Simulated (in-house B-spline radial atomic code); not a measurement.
# Ga⁺: partial-wave convergence of RPA

How many partial waves does Ga⁺ need? The cut on the empty states is raised step by step on a Hartree-Fock start.

The numbers are computed with an in-house B-spline radial atomic code, version 1 (RPA, second order, AC-SOSEX and G0W0 (contour deformation) on a scalar-relativistic mean field, all electrons; no spin-orbit coupling, Breit or QED terms, no two-electron picture change), except any that are marked as measured or tabulated.

**The experiment to reproduce.**

From NIST Atomic Spectra Database, ionization energies: ionisation energy of Ga⁺ 20.5151 eV.

The runs below are set against these values where they give the same quantity.

## Step 1: The system

```
element        : gallium (Z = 31)
charge         : +1
electrons      : 30
configuration  : [Ar] 3d10 4s2
Hamiltonian    : scalar-relativistic (spin-free one-electron X2C), finite nucleus
values of lmax : 4, 5, 6, 7, 8, 9, 10, 11
```

The outer shells:

Ga+
```
[Ar] core
3d [↑↓][↑↓][↑↓][↑↓][↑↓]
4s [↑↓]
```

## Step 2: The run with lmax = 4

Input settings:

```ini
Z = 31
electrons = 30.0
configuration = [Ar] 3d10 4s2
hamiltonian = x2c
method = hf
lmax = 4
rms_radius = 3.9973
spin_polarised = False
box_radius = 23.78
intervals = 71
```

Run with:

```bash
> python run_gw.py task.json out
```

The settings of every run stand in task.json; they run in order.

Results of the run (chosen fields of its result record, rounded):

```text
{
  "status": "converged",
  "energies [hartree]": {
    "mean_field": -1942.028908,
    "exx_total": -1942.028908,
    "exchange": -74.3385496,
    "rpa": -2.0705436,
    "rpa_summed": -1.8288111,
    "direct_second_order": -2.4080845,
    "second_order_exchange": 0.68265988,
    "sosex": 0.62450005
  },
  "rpa_by_multipole [hartree]": [-0.5435, -0.748213, -0.331241, -0.149416, -0.0450818, -0.0101748, -0.00118523],
  "polarisability [bohr^3: independent particles, RPA]": [17.1432, 10.8092],
  "gap [hartree]": 0.5056614,
  "levels [hartree]": [
    {"name": "4s", "occ": 1, "e": -0.6994784, "sx": -0.4988802, "vxc": -0.4988802, "sc": -0.04816469, "z": 0.9611836, "qp": -0.7518752, "tail": -0.004232022},
    {"name": "3d", "occ": 1, "e": -1.467778, "sx": -2.128548, "vxc": -2.128548, "sc": 0.1092054, "z": 0.9170855, "qp": -1.370044, "tail": -0.01147109},
    {"name": "4p", "occ": 0, "e": -0.1938171, "sx": -0.09592181, "vxc": -0.09592181, "sc": -0.0248033, "z": 0.9728888, "qp": -0.2217341, "tail": -0.003113786}
  ]
}
```

Wall time 1 s (1 thread, shared host).

In the record, exx_total is the Hartree-Fock functional on the start's orbitals, rpa_summed the RPA energy up to lmax and rpa the same with the tail beyond it, gap the smallest same-spin excitation energy of the start. For a level, e is the start's value, sx and sc the exchange and correlation self-energies, vxc the start's own term, z the quasi-particle weight, and qp = e + sx − vxc + sc + tail. Deeper levels of weight under 0.85 meet poles of the self-energy and are not shown.

The 4s level moves from -19.034 to -20.460 eV (weight 0.96).

The largest part of the RPA energy comes from multipole 1 (41 % of the sum).

## Step 3: The run with lmax = 5

The settings differ from step 2 so:

```diff
@@ -5,3 +5,3 @@
 method = hf
-lmax = 4
+lmax = 5
 rms_radius = 3.9973
```

From the record:

```text
{
  "status": "converged",
  "energies [hartree]": {
    "mean_field": -1942.028908,
    "exx_total": -1942.028908,
    "exchange": -74.3385496,
    "rpa": -2.0855986,
    "rpa_summed": -1.9361201,
    "direct_second_order": -2.4184444,
    "second_order_exchange": 0.70018371,
    "sosex": 0.64186369
  },
  "rpa_by_multipole [hartree]": [-0.5435, -0.748213, -0.331241, -0.204228, -0.0765307, -0.0271397, -0.00466649, -0.000601063],
  "polarisability [bohr^3: independent particles, RPA]": [17.1432, 10.8092],
  "gap [hartree]": 0.5056614,
  "levels [hartree]": [
    {"name": "4s", "occ": 1, "e": -0.6994784, "sx": -0.4988802, "vxc": -0.4988802, "sc": -0.05002662, "z": 0.9610252, "qp": -0.7520983, "tail": -0.002593227},
    {"name": "3d", "occ": 1, "e": -1.467778, "sx": -2.128548, "vxc": -2.128548, "sc": 0.1012503, "z": 0.9151101, "qp": -1.377588, "tail": -0.01105982},
    {"name": "4p", "occ": 0, "e": -0.1938171, "sx": -0.09592181, "vxc": -0.09592181, "sc": -0.02589647, "z": 0.9727543, "qp": -0.221236, "tail": -0.001522488}
  ]
}
```

Wall time 1.2 s (1 thread, shared host).

Highest level 4s: -19.034 eV in the start, -20.466 eV after G0W0, weight 0.96.

## Step 4: The run with lmax = 6

The settings differ from step 3 so:

```diff
@@ -5,3 +5,3 @@
 method = hf
-lmax = 5
+lmax = 6
 rms_radius = 3.9973
```

From the record:

```text
{
  "status": "converged",
  "energies [hartree]": {
    "mean_field": -1942.028908,
    "exx_total": -1942.028908,
    "exchange": -74.3385496,
    "rpa": -2.0792747,
    "rpa_summed": -1.9888018,
    "direct_second_order": -2.409696,
    "second_order_exchange": 0.70126748,
    "sosex": 0.64316483
  },
  "rpa_by_multipole [hartree]": [-0.5435, -0.748213, -0.331241, -0.204228, -0.102285, -0.0433077, -0.0131946, -0.00249122, -0.000340959],
  "polarisability [bohr^3: independent particles, RPA]": [17.1432, 10.8092],
  "gap [hartree]": 0.5056614,
  "levels [hartree]": [
    {"name": "4s", "occ": 1, "e": -0.6994784, "sx": -0.4988802, "vxc": -0.4988802, "sc": -0.05089762, "z": 0.9609656, "qp": -0.7518718, "tail": -0.00149572},
    {"name": "3d", "occ": 1, "e": -1.467778, "sx": -2.128548, "vxc": -2.128548, "sc": 0.09716752, "z": 0.9077173, "qp": -1.377604, "tail": -0.006993061},
    {"name": "4p", "occ": 0, "e": -0.1938171, "sx": -0.09592181, "vxc": -0.09592181, "sc": -0.02643151, "z": 0.9727108, "qp": -0.2211674, "tail": -0.000918803}
  ]
}
```

Wall time 1.3 s (1 thread, shared host).

Highest level 4s: -19.034 eV in the start, -20.459 eV after G0W0, weight 0.96.

## Step 5: The run with lmax = 7

The settings differ from step 4 so:

```diff
@@ -5,3 +5,3 @@
 method = hf
-lmax = 6
+lmax = 7
 rms_radius = 3.9973
```

From the record:

```text
{
  "status": "converged",
  "energies [hartree]": {
    "mean_field": -1942.028908,
    "exx_total": -1942.028908,
    "exchange": -74.3385496,
    "rpa": -2.0741311,
    "rpa_summed": -2.0168334,
    "direct_second_order": -2.4038037,
    "second_order_exchange": 0.70025584,
    "sosex": 0.64223716
  },
  "rpa_by_multipole [hartree]": [-0.5435, -0.748213, -0.331241, -0.204228, -0.102285, -0.0569013, -0.0215689, -0.00723377, -0.00145403, -0.000208045],
  "polarisability [bohr^3: independent particles, RPA]": [17.1432, 10.8092],
  "gap [hartree]": 0.5056614,
  "levels [hartree]": [
    {"name": "4s", "occ": 1, "e": -0.6994784, "sx": -0.4988802, "vxc": -0.4988802, "sc": -0.05135795, "z": 0.9609399, "qp": -0.7517773, "tail": -0.0009408768},
    {"name": "3d", "occ": 1, "e": -1.467778, "sx": -2.128548, "vxc": -2.128548, "sc": 0.09475435, "z": 0.897048, "qp": -1.37795, "tail": -0.004926381},
    {"name": "4p", "occ": 0, "e": -0.1938171, "sx": -0.09592181, "vxc": -0.09592181, "sc": -0.02671013, "z": 0.9726952, "qp": -0.2210967, "tail": -0.0005695069}
  ]
}
```

It took 1.4 s on 1 thread, shared host.

G0W0 moves 4s down by 1.42 eV, to -20.457 eV.

## Step 6: The run with lmax = 8

The settings differ from step 5 so:

```diff
@@ -5,3 +5,3 @@
 method = hf
-lmax = 7
+lmax = 8
 rms_radius = 3.9973
```

From the record:

```text
{
  "status": "converged",
  "energies [hartree]": {
    "mean_field": -1942.028908,
    "exx_total": -1942.028908,
    "exchange": -74.3385496,
    "rpa": -2.0691146,
    "rpa_summed": -2.0323367,
    "direct_second_order": -2.3984452,
    "second_order_exchange": 0.69830961,
    "sosex": 0.64036438
  },
  "rpa_by_multipole [hartree]": [-0.5435, -0.748213, -0.331241, -0.204228, -0.102285, -0.0569013, -0.028667, -0.0119763, -0.00428736, -0.000903574, -0.000133839],
  "polarisability [bohr^3: independent particles, RPA]": [17.1432, 10.8092],
  "gap [hartree]": 0.5056614,
  "levels [hartree]": [
    {"name": "4s", "occ": 1, "e": -0.6994784, "sx": -0.4988802, "vxc": -0.4988802, "sc": -0.05162378, "z": 0.9609275, "qp": -0.7517328, "tail": -0.0006305872},
    {"name": "3d", "occ": 1, "e": -1.467778, "sx": -2.128548, "vxc": -2.128548, "sc": 0.09347192, "z": 0.8864084, "qp": -1.377361, "tail": -0.00305447},
    {"name": "4p", "occ": 0, "e": -0.1938171, "sx": -0.09592181, "vxc": -0.09592181, "sc": -0.02686906, "z": 0.9726891, "qp": -0.2210632, "tail": -0.0003770455}
  ]
}
```

Run time: 1.6 s. Hardware: 1 thread, shared host.

Highest level 4s: -19.034 eV in the start, -20.456 eV after G0W0, weight 0.96.

## Step 7: The run with lmax = 9

The settings differ from step 6 so:

```diff
@@ -5,3 +5,3 @@
 method = hf
-lmax = 8
+lmax = 9
 rms_radius = 3.9973
```

From the record:

```text
{
  "status": "converged",
  "energies [hartree]": {
    "mean_field": -1942.028908,
    "exx_total": -1942.028908,
    "exchange": -74.3385496,
    "rpa": -2.0665296,
    "rpa_summed": -2.0415742,
    "direct_second_order": -2.3957632,
    "second_order_exchange": 0.69728991,
    "sosex": 0.63936617
  },
  "rpa_by_multipole [hartree]": [-0.5435, -0.748213, -0.331241, -0.204228, -0.102285, -0.0569013, -0.028667, -0.0160143, -0.00715805, -0.00268781, -0.000588774, -8.96807e-05],
  "polarisability [bohr^3: independent particles, RPA]": [17.1432, 10.8092],
  "gap [hartree]": 0.5056614,
  "levels [hartree]": [
    {"name": "4s", "occ": 1, "e": -0.6994784, "sx": -0.4988802, "vxc": -0.4988802, "sc": -0.05178738, "z": 0.9609209, "qp": -0.7517078, "tail": -0.0004419401},
    {"name": "3d", "occ": 1, "e": -1.467778, "sx": -2.128548, "vxc": -2.128548, "sc": 0.09273413, "z": 0.8771631, "qp": -1.377059, "tail": -0.002014594},
    {"name": "4p", "occ": 0, "e": -0.1938171, "sx": -0.09592181, "vxc": -0.09592181, "sc": -0.02696595, "z": 0.9726866, "qp": -0.2210448, "tail": -0.0002617702}
  ]
}
```

It took 1.7 s on 1 thread, shared host.

G0W0 moves 4s down by 1.42 eV, to -20.455 eV.

## Step 8: The run with lmax = 10

The settings differ from step 7 so:

```diff
@@ -5,3 +5,3 @@
 method = hf
-lmax = 9
+lmax = 10
 rms_radius = 3.9973
```

From the record:

```text
{
  "status": "converged",
  "energies [hartree]": {
    "mean_field": -1942.028908,
    "exx_total": -1942.028908,
    "exchange": -74.3385496,
    "rpa": -2.0650372,
    "rpa_summed": -2.0473941,
    "direct_second_order": -2.3942374,
    "second_order_exchange": 0.69668297,
    "sosex": 0.63876688
  },
  "rpa_by_multipole [hartree]": [-0.5435, -0.748213, -0.331241, -0.204228, -0.102285, -0.0569013, -0.028667, -0.0160143, -0.00960859, -0.00451717, -0.00175797, -0.000398354, -6.20838e-05],
  "polarisability [bohr^3: independent particles, RPA]": [17.1432, 10.8092],
  "gap [hartree]": 0.5056614,
  "levels [hartree]": [
    {"name": "4s", "occ": 1, "e": -0.6994784, "sx": -0.4988802, "vxc": -0.4988802, "sc": -0.05189314, "z": 0.9609172, "qp": -0.7516921, "tail": -0.0003205511},
    {"name": "3d", "occ": 1, "e": -1.467778, "sx": -2.128548, "vxc": -2.128548, "sc": 0.09228252, "z": 0.8697217, "qp": -1.376889, "tail": -0.001392945},
    {"name": "4p", "occ": 0, "e": -0.1938171, "sx": -0.09592181, "vxc": -0.09592181, "sc": -0.02702811, "z": 0.9726856, "qp": -0.2210336, "tail": -0.0001884854}
  ]
}
```

Wall time 1.8 s (1 thread, shared host).

Highest level 4s: -19.034 eV in the start, -20.455 eV after G0W0, weight 0.96.

## Step 9: The run with lmax = 11

The settings differ from step 8 so:

```diff
@@ -5,3 +5,3 @@
 method = hf
-lmax = 10
+lmax = 11
 rms_radius = 3.9973
```

From the record:

```text
{
  "status": "converged",
  "energies [hartree]": {
    "mean_field": -1942.028908,
    "exx_total": -1942.028908,
    "exchange": -74.3385496,
    "rpa": -2.0641283,
    "rpa_summed": -2.0512303,
    "direct_second_order": -2.3933153,
    "second_order_exchange": 0.69630557,
    "sosex": 0.63839255
  },
  "rpa_by_multipole [hartree]": [-0.5435, -0.748213, -0.331241, -0.204228, -0.102285, -0.0569013, -0.028667, -0.0160143, -0.00960859, -0.00608099, -0.00297224, -0.00119661, -0.000277825, -4.41504e-05],
  "polarisability [bohr^3: independent particles, RPA]": [17.1432, 10.8092],
  "gap [hartree]": 0.5056614,
  "levels [hartree]": [
    {"name": "4s", "occ": 1, "e": -0.6994784, "sx": -0.4988802, "vxc": -0.4988802, "sc": -0.05196422, "z": 0.960915, "qp": -0.7516816, "tail": -0.0002389208},
    {"name": "3d", "occ": 1, "e": -1.467778, "sx": -2.128548, "vxc": -2.128548, "sc": 0.09199208, "z": 0.863963, "qp": -1.376785, "tail": -0.0009991796},
    {"name": "4p", "occ": 0, "e": -0.1938171, "sx": -0.09592181, "vxc": -0.09592181, "sc": -0.02706965, "z": 0.9726853, "qp": -0.2210264, "tail": -0.0001396827}
  ]
}
```

Run time: 1.9 s. Hardware: 1 thread, shared host.

Highest level 4s: -19.034 eV in the start, -20.454 eV after G0W0, weight 0.96.

## Step 10: Comparison

```tsv
lmax	level	mean field (eV)	G0W0 (eV)	weight	RPA (hartree)	RPA to lmax (hartree)	α, direct RPA (bohr³)	time	miss (eV)
4	4s	-19.034	-20.460	0.961	-2.07054	-1.82881	10.81	1 s	-0.0556
5	4s	-19.034	-20.466	0.961	-2.08560	-1.93612	10.81	1.2 s	-0.0495
6	4s	-19.034	-20.459	0.961	-2.07927	-1.98880	10.81	1.3 s	-0.0557
7	4s	-19.034	-20.457	0.961	-2.07413	-2.01683	10.81	1.4 s	-0.0582
8	4s	-19.034	-20.456	0.961	-2.06911	-2.03234	10.81	1.6 s	-0.0594
9	4s	-19.034	-20.455	0.961	-2.06653	-2.04157	10.81	1.7 s	-0.0601
10	4s	-19.034	-20.455	0.961	-2.06504	-2.04739	10.81	1.8 s	-0.0606
11	4s	-19.034	-20.454	0.961	-2.06413	-2.05123	10.81	1.9 s	-0.0608
```

The miss is the G0W0 removal energy (the level with its sign changed) less the measured ionisation energy, 20.515 eV. Times are single runs on a shared host.

## Step 11: What came out

| quantity | value |
| --- | --- |
| highest level, mean field (range over the runs) | -19.034 eV |
| highest level, G0W0 (range over the runs) | -20.466 to -20.454 eV |
| RPA correlation energy | -2.086 to -2.064 hartree |
| RPA+SOSEX | -1.4460 to -1.4257 hartree |
| measured ionisation energy (4s shell) | 20.515 eV (NIST Atomic Spectra Database, ionization energies) |
| G0W0 removal energy less that value | -0.0608 to -0.0495 eV |

At lmax = 4 the plain sum holds 88.6 % of the last extrapolated value, at lmax = 11 it holds 99.4 %. With the tail added, the runs differ from the last by up to 1.0 %, and from lmax = 7 on all values lie within 0.5 % of the last; the plain sum reaches 99 % at lmax = 10. The extrapolated value still moves by 0.91 millihartree in the last step. The G0W0 level varies by 0.011 eV over the range. The time rises from 1 s to 1.9 s. At the highest cut G0W0 misses the measured ionisation energy, 20.515 eV, by -0.0608 eV (-0.30 %). The missing Breit and QED terms are far too small here to explain the miss, which is the method's own.
